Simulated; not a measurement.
# NbC: response to strain, part 2 of 2

NbC is deformed so: equal xx and yy strain of -1 %. What stress and forces result, by LAPW, PAW and all-electron datasets made for the crystal?

DFT PBEsol; a database cell (COD). «Crystal datasets» are all-electron PAW datasets made for this crystal. The steps go on from the part before.

**5. Datasets made for this crystal**

The input, input.yaml:

```yaml
crystal:
  lattice:
    - [0.0, 2.178, 2.2]
    - [2.178, 0.0, 2.2]
    - [2.178, 2.178, 0.0]
  atoms:
    - { symbol: Nb, position: [0.0, 0.0, 0.0] }
    - { symbol: C, position: [0.5, 0.5, 0.5] }
kpoints:
  mp_grid: { grid: [14, 14, 14] }
scf:
  occupations: { method: fermi_dirac, width: 0.05 }
hamiltonian:
  xc: pbesol
  pseudopotentials: { kind: all_electron, datasets: crystal }
output:
  forces: true
  stress: true
  eigenvalues: true
  efg: { contact_densities: true }
```

Command:

```bash
dft run input.yaml --threads 1 --pin off --max-ram 3072MiB --backend cpu --events-out ev --progress --plain --runs-dir out
```

Standard output:

```text
hamiltonian.pseudopotentials.datasets: crystal makes datasets for this crystal and solves the spheres of its atoms anew in each pass: cutoff 340.0 eV, the density's 1360.0 eV; for an error of 0.50 meV an atom under PBE, 1.0 meV for the cell; an energy difference from a run of another recipe may be off by several times the error for the cell, under r2SCAN by more, where some 0.1 meV an atom stays at smaller errors; C in spheres of 0.958 Å, 4 of its electrons in bands; Nb in spheres of 1.217 Å, 13 of its electrons in bands
band count auto-derived: 15 (N_el = 17.0; filled up to band 9; 13 by the electrons, moments and atoms)
Nb: output.efg is read without spin–orbit coupling, which moves field gradients at and beside such atoms by some per cent and up to a factor of two; PAW files take it under magnetization.noncollinear and magnetization.spin_orbit
Engine: dft
Pseudopotentials: kind: all_electron
Pseudopotential: Nb, paw, valence charge 13, recommended cutoff 340 eV (normal), Koelling and Harmon's equation, gaussian nucleus
Pseudopotential: C, paw, valence charge 4, recommended cutoff 340 eV (normal), Koelling and Harmon's equation, gaussian nucleus
Functional definition: PBEsol
  exchange = pbesol_x
  correlation = pbesol_c
Crystal: 2 atoms, lattice volume = 20.872 Å³
Basis set: ecut = 340 eV, 307 PW (Γ), exchange–correlation on 40×40×40 points (8 copies of the dense FFT grid, shifted against one another)
Bands: 15, of which v1, the nominal top of the filled ones, is band 9 counted from 1 (8 counted from 0)
Symmetry: 16 space group operations
Space group: I4/mmm (ITA 139), of the structure as read, at distance tolerance 2.8e-5 Å
k-points: 244 of 2744
Non-local potential: Nb, projectors of the file, l = 0: 2, l = 1: 2, l = 2: 1
Non-local potential: C, projectors of the file, l = 0: 1, l = 1: 1
PAW form: soft (Blöchl's): semilocal exchange-correlation on the pseudo side does not see the compensation charge
PAW one-centre angular grid: Nb, 590 points (default); XC on its mesh's 1847 points in the sphere
PAW one-centre angular grid: C, 110 points (default); XC on its mesh's 1955 points in the sphere
Initial density: superposition of atomic densities (neutral atoms: chi_scale 0, normalization atom)
Initial wavefunctions: pseudopotential atomic-orbital guess
Functional: x = pbesol(κ = 0.804, μ = 0.12345679012345678), c = pbesol(β = 0.046)
iter 1 solved again at ethr=8.53e-2 eV; its pass at ethr=1.00e-1 eV (dr2=1.45e1 eV) is discarded
SCF iter   1: F=—  HF=-104926.081200 eV  |F-HF|=—  |Δ(HF+E_count)|=         —  Δρ=2.21e-1  dr2=1.39e1  ethr=8.53e-2  ⟨swp⟩=2.0  Hψ=19992  notcnv=0
preconditioner: auto → none  [metal: Δε(μ)=0.004 eV  Ē_g=22.890 eV  σ=0.050 eV  W_gap=0.02  n_scr=8 (ndim 8)  ℏωp=31.5 eV  f_vac=0.000  D(μ)=0.84/eV (n_scr^D=8)  sad-step TF]
iter 2 solved again at ethr=8.11e-3 eV; its pass at ethr=8.18e-2 eV (dr2=1.38e0 eV) is discarded
SCF iter   2: F=—  HF=-104923.037949 eV  |F-HF|=—  |Δ(HF+E_count)|=    3.04e0  Δρ=6.99e-2  dr2=1.37e0  ethr=8.11e-3  ⟨swp⟩=2.1  Hψ=14708  notcnv=0  defer=15
SCF iter   3: F=—  HF=-104922.740687 eV  |F-HF|=—  |Δ(HF+E_count)|=   2.97e-1  Δρ=4.16e-2  dr2=3.33e-1  ethr=8.05e-3  ⟨swp⟩=3.2  Hψ=9321  notcnv=0  defer=18
SCF iter   4: F=—  HF=-104922.706688 eV  |F-HF|=—  |Δ(HF+E_count)|=   3.40e-2  Δρ=1.27e-2  dr2=2.19e-2  ethr=1.96e-3  ⟨swp⟩=2.2  Hψ=7380  notcnv=0  defer=23
SCF iter   5: F=—  HF=-104922.702818 eV  |F-HF|=—  |Δ(HF+E_count)|=   3.87e-3  Δρ=2.92e-3  dr2=1.26e-3  ethr=1.29e-4  ⟨swp⟩=2.9  Hψ=10397  notcnv=0  defer=17
SCF iter   6: F=—  HF=-104922.703400 eV  |F-HF|=—  |Δ(HF+E_count)|=   5.82e-4  Δρ=7.66e-4  dr2=6.23e-5  ethr=7.44e-6  ⟨swp⟩=2.7  Hψ=9084  notcnv=0  defer=9
SCF iter   7: F=—  HF=-104922.703394 eV  |F-HF|=—  |Δ(HF+E_count)|=   6.30e-6  Δρ=1.72e-4  dr2=3.29e-6  ethr=3.67e-7  ⟨swp⟩=2.7  Hψ=6043  notcnv=0  defer=3
SCF iter   8: F=-104922.703394 eV  HF=-104922.703394 eV  |F-HF|=9.14e-9  |Δ(HF+E_count)|=   3.67e-7  Δρ=1.53e-5  dr2=2.52e-8  ethr=1.94e-8  ⟨swp⟩=2.9  Hψ=6294  notcnv=0  defer=1
SCF 1 converged in 8 iterations: F = -104922.703394 eV  dr2 = 2.52e-8
  Residual-converged pass: ⟨swp⟩=3.4  Hψ=7908  notcnv=0  max |occ|·‖R‖ = 5.2e-6 eV (tolerance 5.3e-6 eV)  dr2=2.44e-8  dr2_onsite=3.14e-8  max |Δocc| = 2.2e-9
SCF converged after 8 iterations
Free energy (F): -104922.703394 eV
Harris-Foulkes:  -104922.703394 eV  (|F-HF|=9.14e-9)
Internal energy: -104922.697967 eV  (E = F + TS)
E sigma→0 (E₀):  -104922.700681 eV
Entropy (-TS):   -0.005427 eV (-2.713 meV/atom)
Past the cutoff: the bands carry plane waves up to 1.75 times it, of which those up to 1.5 times it add -0.000263 eV an atom, each by itself; the spheres take 0.000153 eV an atom off the energy for waves past 1.75 times it
By the cutoff:   a pressure is off by up to 0.007 GPa (1.2 times the spheres' own share and the shells' term, over an atom's volume, and 0.004 GPa: a bound that held against runs at twice the plane waves)
Past the cutoffs: a stress includes 0.0016 GPa for waves and charges beyond them, in addition to the slope of what the spheres take
In the spheres:  the bands' charges fall short by 4.6e-7 e at most (sound up to 1e-3)
Fermi energy:    22.121089 eV
--- Per-component energies (eV) ---
  The terms above E_closure are by the made datasets' own strengths, without shells solved beside the bands.
--- Forces (eV/Å), atoms counted from 1 ---
  atom   1  Nb     0.00000000     0.00000000    -0.00000000
  atom   2  C     -0.00000000    -0.00000000     0.00000000
  max |Σ_I F_I| component: 4.54e-30 eV/Å
--- Stress (GPa, compression-positive) ---
       21.767563       0.000000      -0.000000
        0.000000      21.767563      -0.000000
       -0.000000      -0.000000      14.503636
  P = ⅓ Tr σ = 19.3463 GPa (193.463 kbar)
--- PAW observables at the nuclei: V_zz in 10²¹ V/m², potentials from the cell's mean, atoms counted from 1 ---
  atom   1  Nb V_zz =    +2.046559   η = 0.0000   by run symmetry: allowed
            electrostatic potential = -6144.393144 V   contact ρ = 540089.320035 e/Å³
  atom   2  C  V_zz =    +0.160867   η = 0.0000   by run symmetry: allowed
            electrostatic potential = -427.163211 V   contact ρ = 862.355208 e/Å³
--- Band table (eV; the first three rows and the last of 244) ---
  k-point 0: bands = ["-33.4282", "-9.1179", "-9.1177", "-9.1177", "8.3040", "20.5300", "20.6488", "20.6488", "21.7490", "21.8181", "21.8181", "22.4058", "22.5310", "30.5079"]
  k-point 1: bands = ["-33.4210", "-9.1760", "-9.1234", "-9.1224", "8.4488", "20.0021", "20.3111", "20.3959", "21.1273", "21.1675", "22.1468", "23.5946", "23.7151", "30.7404"]
  k-point 2: bands = ["-33.4008", "-9.3363", "-9.1390", "-9.1357", "8.8640", "18.9094", "19.3164", "19.3805", "21.3463", "21.3831", "22.6056", "25.1968", "25.3368", "31.3075"]
  k-point 243: bands = ["-33.2359", "-10.0635", "-9.4747", "-9.4747", "9.5715", "17.4673", "18.1500", "20.8053", "20.8053", "24.2898", "25.6937", "25.6937", "29.3302", "33.0572"]
```

Run time: 11 s. Hardware: 1 thread of AMD EPYC 9R45 (Zen 5), shared host; peak memory 0.64 GiB.

Read from it: pressure 19.35 GPa; no gap; Vzz Nb1 2.05 (η = 0.00), C2 0.16 (η = 0.00) (10²¹ V/m²).

**6. Side by side**

Stress (GPa, compression positive):

| method | xx | yy | zz | yz | xz | xy |
| --- | --- | --- | --- | --- | --- | --- |
| LAPW | 21.77 | 21.77 | 14.50 | 0.00 | 0.00 | 0.00 |
| PAW | 21.83 | 21.83 | 14.56 | 0.00 | 0.00 | 0.00 |
| crystal datasets | 21.77 | 21.77 | 14.50 | 0.00 | 0.00 | 0.00 |

```
          method  pressure (GPa)  Vzz Nb1 (10²¹ V/m²)  Vzz C2 (10²¹ V/m²)  SCF cycles, all passes
            LAPW           19.34                    –                   –                      10
             PAW           19.41                 1.99                0.16                       6
crystal datasets           19.35                 2.05                0.16                       8
```

**7. Results**

This closing draws on all 2 parts.

| quantity | value |
| --- | --- |
| pressure | LAPW 19.34, PAW 19.41, crystal datasets 19.35 GPa |
| largest shear or deviatoric stress (LAPW) | 4.84 GPa |

In words: The largest part of the stress beyond the pressure is 4.84 GPa in size, in the zz component; the atoms are carried along and not relaxed. No run of the undeformed cell stands beside it, so the pressure holds what the given cell had before the change. PAW: stress within 0.06 GPa of LAPW. Crystal datasets: stress within 0.01 GPa of LAPW.
